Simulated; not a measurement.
**CH₆O₃Zr: one molecule under many settings**

Aim: run CH₆O₃Zr under a spread of inputs, and see what each costs and gives.

Program: an electronic-structure code, Gaussian basis. Level of theory: the settings change from run to run. These are calculated values, not measurements.

### 1 The relaxed structure

The geometry comes from an earlier relaxation with PBE0-D4 in a triple-zeta def2 set; it is a stationary point, not always the lowest conformer. Zr takes a core potential in def2 sets; no spin-orbit term is included.

SMILES `[CH3][Zr]([OH])([OH])[OH]`, 11 atoms, charge 0, spin multiplicity 1.

Atoms are counted from 1 here; the program's logs count them from 0.

Bond lengths: C1–Zr2 2.233 Å, C1–H6 1.096 Å, C1–H7 1.096 Å, C1–H8 1.096 Å, Zr2–O3 1.925 Å, Zr2–O4 1.925 Å, Zr2–O5 1.925 Å, O3–H9 0.952 Å, O4–H10 0.952 Å, O5–H11 0.952 Å. Angles: Zr2–C1–H6 111.2°, Zr2–C1–H7 111.2°, Zr2–C1–H8 111.2°, H6–C1–H7 107.7°, H6–C1–H8 107.7°, H7–C1–H8 107.7°, C1–Zr2–O3 105.5°, C1–Zr2–O4 105.5°, C1–Zr2–O5 105.5°, O3–Zr2–O4 113.1°, O3–Zr2–O5 113.1°, O4–Zr2–O5 113.1°, Zr2–O3–H9 165.7°, Zr2–O4–H10 165.7°, Zr2–O5–H11 165.7°.

### 2 wB97X/def2-mTZVPP

This run has charge +1, multiplicity 2, atoms shaken by 0.15 Å, density fitting with def2-universal-jkfit, relativity set to scalar.

Contents of in.yaml:

```yaml
crystal:
  periodic: [false, false, false]
  atoms:
    - {symbol: C, position_ang: [-1.460237, 0.638724, 0.427515]}
    - {symbol: Zr, position_ang: [0.489501, -0.307003, 0.042758]}
    - {symbol: O, position_ang: [1.433375, -0.586438, 1.582849]}
    - {symbol: O, position_ang: [1.512400, 1.129723, -0.684097]}
    - {symbol: O, position_ang: [0.037314, -1.717158, -1.344744]}
    - {symbol: H, position_ang: [-1.371666, 1.705909, 0.976484]}
    - {symbol: H, position_ang: [-2.262272, 0.877453, -0.599733]}
    - {symbol: H, position_ang: [-2.014190, 0.053928, 0.945828]}
    - {symbol: H, position_ang: [1.630555, -0.938999, 1.958706]}
    - {symbol: H, position_ang: [2.015393, 1.766193, -1.373871]}
    - {symbol: H, position_ang: [0.275204, -2.628363, -1.676467]}
basis:
  gaussian: {orbitals: def2-mTZVPP, fitting: {mean_field: def2-universal-jkfit}}
total_charge: 1
magnetization: {spin_polarized: true, initial_magnetization: 1}
hamiltonian: {xc: {name: wB97X}, pseudopotentials: {relativity: scalar}}
output: {forces: true}
```

Started as:

```
$ dft run in.yaml --threads 4 --pin off --events-out ev --progress --plain --max-ram 10444MiB
```

Standard output, cut to the lines that bear on the results:

```text
Functional definition: wB97X
  name "wB97X"
  cite "Chai & Head-Gordon, J. Chem. Phys. 128, 084106 (2008) doi:10.1063/1.2834918"
  cite "Becke, J. Chem. Phys. 107, 8554 (1997) doi:10.1063/1.475007"
[...]
  # The coefficients of nought are those of the uniform gas.
[...]
      + exact_x_lr(omega)
[...]
      + integral(e_c_pw_opposite_spin*poly(b97_u_opposite, 1, cos1, cos2, cos3, cos4))
669 factors; integrals over basis functions are off by at most 9.2e-1 eV
669 factors; integrals over basis functions are off by at most 5.5e-6 eV
[...]
mean field -8541.58758505 eV, -313.8975540544 hartree, gradient 3.9e-5 eV, S^2 0.753174; 0 other end points of the search recorded, 0 dependent functions left out
[...]
reference -8541.58753245 eV, -313.8975521215 hartree; 24, 23 occupied and 130, 131 virtual orbitals, 669 factors
Total energy: -8541.58753245 eV, -313.8975521215 hartree
Relativity: scalar
Atom 0 at    -1.460237     0.638724     0.427515 Å, force    -3.779218     9.628328    -4.716774 eV/Å
Atom 1 at     0.489501    -0.307003     0.042758 Å, force     1.220575    -0.861342    -5.195866 eV/Å
Atom 2 at     1.433375    -0.586438     1.582849 Å, force   -40.369019    72.065965   -76.269187 eV/Å
Atom 3 at     1.512400     1.129723    -0.684097 Å, force     1.376740     2.096499    -2.442949 eV/Å
Atom 4 at     0.037314    -1.717158    -1.344744 Å, force     1.048984    -0.298189     1.198708 eV/Å
Atom 5 at    -1.371666     1.705909     0.976484 Å, force     1.019667    -2.401199    -1.218025 eV/Å
Atom 6 at    -2.262272     0.877453    -0.599733 Å, force     3.355944    -0.967667     2.464198 eV/Å
Atom 7 at    -2.014190     0.053928     0.945828 Å, force    -3.002191    -5.236708     4.075292 eV/Å
Atom 8 at     1.630555    -0.938999     1.958706 Å, force    41.584065   -73.199759    78.928883 eV/Å
Atom 9 at     2.015393     1.766193    -1.373871 Å, force    -1.953124    -2.550110     2.571384 eV/Å
Atom 10 at     0.275204    -2.628363    -1.676467 Å, force    -0.502421     1.724182     0.604336 eV/Å
Dipole moment:    -0.720640     0.239787     0.171229 e Å
```

Run time: 12 s. Hardware: 4 threads of Arm Neoverse V1, shared host; peak memory 0.65 GiB.

Largest force 115.400 eV/Å, ⟨S²⟩ 0.753.

### 3 BHLYP/def2-TZVPP

Set apart from the defaults: charge +1, multiplicity 2, D3(BJ) with three-body dispersion.

Contents of in.yaml:

```yaml
crystal:
  periodic: [false, false, false]
  atoms:
    - {symbol: C, position_ang: [-1.517948, 0.694621, 0.392857]}
    - {symbol: Zr, position_ang: [0.458808, -0.209913, -0.118738]}
    - {symbol: O, position_ang: [1.258543, -0.686816, 1.566075]}
    - {symbol: O, position_ang: [1.428328, 1.165806, -1.053133]}
    - {symbol: O, position_ang: [0.057210, -1.734539, -1.223183]}
    - {symbol: H, position_ang: [-1.395740, 1.579021, 1.028157]}
    - {symbol: H, position_ang: [-2.056854, 1.003984, -0.509691]}
    - {symbol: H, position_ang: [-2.151638, -0.018506, 0.931938]}
    - {symbol: H, position_ang: [1.754484, -1.093390, 2.269338]}
    - {symbol: H, position_ang: [2.095532, 1.737417, -1.419112]}
    - {symbol: H, position_ang: [0.069286, -2.437676, -1.864498]}
basis:
  gaussian: {orbitals: def2-TZVPP}
total_charge: 1
magnetization: {spin_polarized: true, initial_magnetization: 1}
hamiltonian: {xc: {name: BHLYP}, dispersion: d3bjatm}
output: {forces: true}
```

Launched as before.

Standard output, cut to the lines that bear on the results:

```text
Functional definition: BHLYP
  name "BHLYP"
  cite "Becke, J. Chem. Phys. 98, 1372 (1993) doi:10.1063/1.464304"
  cite "Becke, Phys. Rev. A 38, 3098 (1988) doi:10.1103/PhysRevA.38.3098"
  cite "Lee, Yang & Parr, Phys. Rev. B 37, 785 (1988) doi:10.1103/PhysRevB.37.785"
[...]
1516 factors; their error is unknown
[...]
mean field -8549.91352755 eV, -314.2035267980 hartree, gradient 8.6e-5 eV, S^2 0.753020; 0 other end points of the search recorded, 0 dependent functions left out
[...]
reference -8549.91373548 eV, -314.2035344392 hartree; 24, 23 occupied and 240, 241 virtual orbitals, 1516 factors
Total energy: -8550.22183623 eV, -314.2148569331 hartree
Atom 0 at    -1.517948     0.694621     0.392857 Å, force    -5.225971     2.391112     1.352381 eV/Å
Atom 1 at     0.458808    -0.209913    -0.118738 Å, force     3.372320    -1.542953    -0.872945 eV/Å
Atom 2 at     1.258543    -0.686816     1.566075 Å, force    -0.623658     0.318753    -1.117311 eV/Å
Atom 3 at     1.428328     1.165806    -1.053133 Å, force    -0.707497    -0.881631     0.679389 eV/Å
Atom 4 at     0.057210    -1.734539    -1.223183 Å, force     0.202250     1.079173     0.730414 eV/Å
Atom 5 at    -1.395740     1.579021     1.028157 Å, force     1.166051    -0.344424    -0.167389 eV/Å
Atom 6 at    -2.056854     1.003984    -0.509691 Å, force     1.033203    -0.459978    -0.476873 eV/Å
Atom 7 at    -2.151638    -0.018506     0.931938 Å, force     1.013997    -0.665716    -0.187202 eV/Å
Atom 8 at     1.754484    -1.093390     2.269338 Å, force    -0.098592     0.094967    -0.169753 eV/Å
Atom 9 at     2.095532     1.737417    -1.419112 Å, force    -0.144616    -0.144178     0.076477 eV/Å
Atom 10 at     0.069286    -2.437676    -1.864498 Å, force     0.012512     0.154876     0.152812 eV/Å
Dipole moment:    -0.621787     0.284366     0.160994 e Å
```

Run time: 9 s. Hardware: 4 threads of Arm Neoverse V1, shared host; peak memory 0.89 GiB.

Largest force 5.904 eV/Å, ⟨S²⟩ 0.753.

### 4 SVWN5/def2-SVP

in.yaml, as its differences from that of step 3:

```diff
@@ -15,6 +15,3 @@
 basis:
-  gaussian: {orbitals: def2-TZVPP}
-total_charge: 1
-magnetization: {spin_polarized: true, initial_magnetization: 1}
-hamiltonian: {xc: {name: BHLYP}, dispersion: d3bjatm}
-output: {forces: true}
+  gaussian: {orbitals: def2-SVP}
+hamiltonian: {xc: {name: SVWN5}}
```

The command is unchanged.

Standard output:

```text
Functional definition: SVWN5
  name "SVWN5"
  cite "Dirac, Proc. Camb. Phil. Soc. 26, 376 (1930) doi:10.1017/S0305004100016108"
  cite "Slater, Phys. Rev. 81, 385 (1951) doi:10.1103/PhysRev.81.385"
  cite "Vosko, Wilk & Nusair, Can. J. Phys. 58, 1200 (1980) doi:10.1139/p80-159"
  exchange = slater_x
  correlation = vwn5_c
1213 factors; their error is unknown
mean field evaluation 1: about -8473.5095 eV, gradient 1.1e2 eV
mean field evaluation 2: about -8317.9986 eV, gradient 2.8e2 eV
mean field evaluation 4: about -8497.6724 eV, gradient 2.3e1 eV
mean field evaluation 8: about -8498.9313 eV, gradient 8.2e-2 eV
mean field evaluation 16: about -8498.8985 eV, gradient 3.5e-5 eV
mean field -8498.89845300 eV, -312.3287573874 hartree, gradient 3.5e-5 eV, S^2 0.000000; 0 other end points of the search recorded, 0 dependent functions left out
reference -8498.89854271 eV, -312.3287606843 hartree; 24, 24 occupied and 93, 93 virtual orbitals, 1213 factors
Total energy: -8498.89854271 eV, -312.3287606843 hartree
```

It took 0.7 s on 4 threads of Arm Neoverse V1, shared host.

### 5 r2SCAN0/def2-TZVP

Options: atoms shaken by 0.03 Å, high accuracy.

Contents of in.yaml:

```yaml
crystal:
  periodic: [false, false, false]
  atoms:
    - {symbol: C, position_ang: [-1.580596, 0.709142, 0.345323]}
    - {symbol: Zr, position_ang: [0.433935, -0.200939, -0.076913]}
    - {symbol: O, position_ang: [1.329633, -0.692386, 1.574307]}
    - {symbol: O, position_ang: [1.437572, 1.181510, -0.994639]}
    - {symbol: O, position_ang: [0.037572, -1.746098, -1.279160]}
    - {symbol: H, position_ang: [-1.404262, 1.604322, 0.975914]}
    - {symbol: H, position_ang: [-2.132835, 0.986396, -0.528368]}
    - {symbol: H, position_ang: [-2.124119, -0.021532, 0.907416]}
    - {symbol: H, position_ang: [1.780173, -1.125885, 2.265360]}
    - {symbol: H, position_ang: [2.059250, 1.720291, -1.447475]}
    - {symbol: H, position_ang: [0.023144, -2.461409, -1.831374]}
basis:
  gaussian: {orbitals: def2-TZVP}
hamiltonian: {xc: {name: r2SCAN0}}
accuracy: high
```

Same command.

Standard output, cut to the lines that bear on the results:

```text
Functional definition: r2SCAN0
  name "r2SCAN0"
  cite "Bursch, Neugebauer, Ehlert & Grimme, J. Chem. Phys. 156, 134105 (2022) doi:10.1063/5.0086040"
  cite "Furness, Kaplan, Ning, Perdew & Sun, J. Phys. Chem. Lett. 11, 8208 (2020) doi:10.1021/acs.jpclett.0c02405"
  cite "Furness, Kaplan, Ning, Perdew & Sun, J. Phys. Chem. Lett. 11, 9248 (2020) doi:10.1021/acs.jpclett.0c03077"
  parent r2scan
[...]
3604 factors; integrals over basis functions are off by at most 1.7e-7 eV
[...]
mean field -8559.72137353 eV, -314.5639584897 hartree, gradient 6.4e-8 eV, S^2 0.000000; 0 other end points of the search recorded, 0 dependent functions left out
reference -8559.72137571 eV, -314.5639585698 hartree; 24, 24 occupied and 176, 176 virtual orbitals, 3604 factors
Total energy: -8559.72137571 eV, -314.5639585698 hartree
```

It took 16 s on 4 threads of Arm Neoverse V1, shared host; peak memory 1.2 GiB.

### 6 RPA/def2-TZVPP

This run has charge +1, multiplicity 2, restricted open-shell orbitals, high accuracy.

Contents of in.yaml:

```yaml
crystal:
  periodic: [false, false, false]
  atoms:
    - {symbol: C, position_ang: [-1.517948, 0.694621, 0.392857]}
    - {symbol: Zr, position_ang: [0.458808, -0.209913, -0.118738]}
    - {symbol: O, position_ang: [1.258543, -0.686816, 1.566075]}
    - {symbol: O, position_ang: [1.428328, 1.165806, -1.053133]}
    - {symbol: O, position_ang: [0.057210, -1.734539, -1.223183]}
    - {symbol: H, position_ang: [-1.395740, 1.579021, 1.028157]}
    - {symbol: H, position_ang: [-2.056854, 1.003984, -0.509691]}
    - {symbol: H, position_ang: [-2.151638, -0.018506, 0.931938]}
    - {symbol: H, position_ang: [1.754484, -1.093390, 2.269338]}
    - {symbol: H, position_ang: [2.095532, 1.737417, -1.419112]}
    - {symbol: H, position_ang: [0.069286, -2.437676, -1.864498]}
basis:
  gaussian: {orbitals: def2-TZVPP}
total_charge: 1
magnetization: {spin_polarized: false, initial_magnetization: 1}
hamiltonian: {xc: {name: r2SCAN}}
correlation: {method: rpa}
accuracy: high
```

Same command.

Standard output, cut to the lines that bear on the results:

```text
Functional definition: r2SCAN
  name "r2SCAN"
  cite "Furness, Kaplan, Ning, Perdew & Sun, J. Phys. Chem. Lett. 11, 8208 (2020) doi:10.1021/acs.jpclett.0c02405"
  cite "Furness, Kaplan, Ning, Perdew & Sun, J. Phys. Chem. Lett. 11, 9248 (2020) doi:10.1021/acs.jpclett.0c03077"
  parent r2scan
[...]
4562 factors; integrals over basis functions are off by at most 1.6e-7 eV
[...]
mean field -8553.38081363 eV, -314.3309472111 hartree, gradient 1.1e-8 eV, S^2 0.750000; 6 other end points of the search recorded, 0 dependent functions left out
[...]
4 core orbitals not correlated: weight in the atoms' cores, before any rotation towards them, 1.000 or more for the frozen orbitals, at most 0.000 for the correlated occupied ones
reference -8501.92328907 eV, -312.4399180626 hartree; 20, 19 occupied and 240, 241 virtual orbitals, 4562 factors
Total energy: -8551.75305696 eV, -314.2711282568 hartree
```

Wall time 2.2 min (4 threads of Arm Neoverse V1, shared host); peak memory 3.3 GiB.

### 7 HF/def2-TZVP

Set apart from the defaults: multiplicity 3.

in.yaml, as its differences from that of step 6:

```diff
@@ -15,7 +15,5 @@
 basis:
-  gaussian: {orbitals: def2-TZVPP}
-total_charge: 1
-magnetization: {spin_polarized: false, initial_magnetization: 1}
-hamiltonian: {xc: {name: r2SCAN}}
-correlation: {method: rpa}
-accuracy: high
+  gaussian: {orbitals: def2-TZVP}
+magnetization: {spin_polarized: true, initial_magnetization: 2}
+hamiltonian: {xc: {name: HF}}
+output: {forces: true}
```

The command is unchanged.

Standard output, cut to the lines that bear on the results:

```text
Functional definition: HF
  name "HF"
  cite "Fock, Z. Phys. 61, 126 (1930) doi:10.1007/BF01340294"
  parent pbe
[...]
1498 factors; their error is unknown
[...]
mean field -8507.01891862 eV, -312.6271789949 hartree, gradient 5.1e-10 eV, S^2 2.009903; 7 other end points of the search recorded, 0 dependent functions left out
[...]
reference -8507.01891862 eV, -312.6271789949 hartree; 25, 23 occupied and 175, 177 virtual orbitals, 1498 factors
Total energy: -8507.01891862 eV, -312.6271789949 hartree
Atom 0 at    -1.517948     0.694621     0.392857 Å, force    -5.722933     2.605444     1.738641 eV/Å
Atom 1 at     0.458808    -0.209913    -0.118738 Å, force     2.255700    -1.174273     1.148078 eV/Å
Atom 2 at     1.258543    -0.686816     1.566075 Å, force     0.873761    -0.673242     2.189189 eV/Å
Atom 3 at     1.428328     1.165806    -1.053133 Å, force     1.919811     2.453042    -1.995318 eV/Å
Atom 4 at     0.057210    -1.734539    -1.223183 Å, force    -0.502034    -2.619424    -2.610804 eV/Å
Atom 5 at    -1.395740     1.579021     1.028157 Å, force     0.848412    -0.356200    -0.266604 eV/Å
Atom 6 at    -2.056854     1.003984    -0.509691 Å, force     1.077272    -0.492052    -0.264722 eV/Å
Atom 7 at    -2.151638    -0.018506     0.931938 Å, force     0.818898    -0.407322    -0.269608 eV/Å
Atom 8 at     1.754484    -1.093390     2.269338 Å, force    -0.597019     0.476321    -0.771489 eV/Å
Atom 9 at     2.095532     1.737417    -1.419112 Å, force    -0.855980    -0.657895     0.367126 eV/Å
Atom 10 at     0.069286    -2.437676    -1.864498 Å, force    -0.115888     0.845602     0.735511 eV/Å
Dipole moment:    -0.518365     0.231828     0.183124 e Å
```

It took 1.9 min on 4 threads of Arm Neoverse V1, shared host; peak memory 0.79 GiB.

Largest force 6.524 eV/Å, dipole 2.87 D, ⟨S²⟩ 2.010.

### 8 The runs in one table

```
            level  charge  multiplicity  geometry  functions  energy (eV)     time
wB97X/def2-mTZVPP       1             2    shaken        154    -8541.588     12 s
 BHLYP/def2-TZVPP       1             2   relaxed        264    -8550.222      9 s
   SVWN5/def2-SVP       0             1   relaxed        117    -8498.899    0.7 s
r2SCAN0/def2-TZVP       0             1    shaken        200    -8559.721     16 s
   RPA/def2-TZVPP       1             2   relaxed        264    -8551.753  2.2 min
     HF/def2-TZVP       0             3   relaxed        200    -8507.019  1.9 min
```

### 9 Summary of results

| quantity | value |
| --- | --- |
| runs | 6 |
| quickest | SVWN5/def2-SVP, 0.7 s |
| slowest | RPA/def2-TZVPP, 2.2 min |

What this shows: The runs differ in state or geometry as well as level, so their energies can't be set against each other. RPA/def2-TZVPP took 185 times as long as SVWN5/def2-SVP. The jobs differ in tasks and options as well as level.
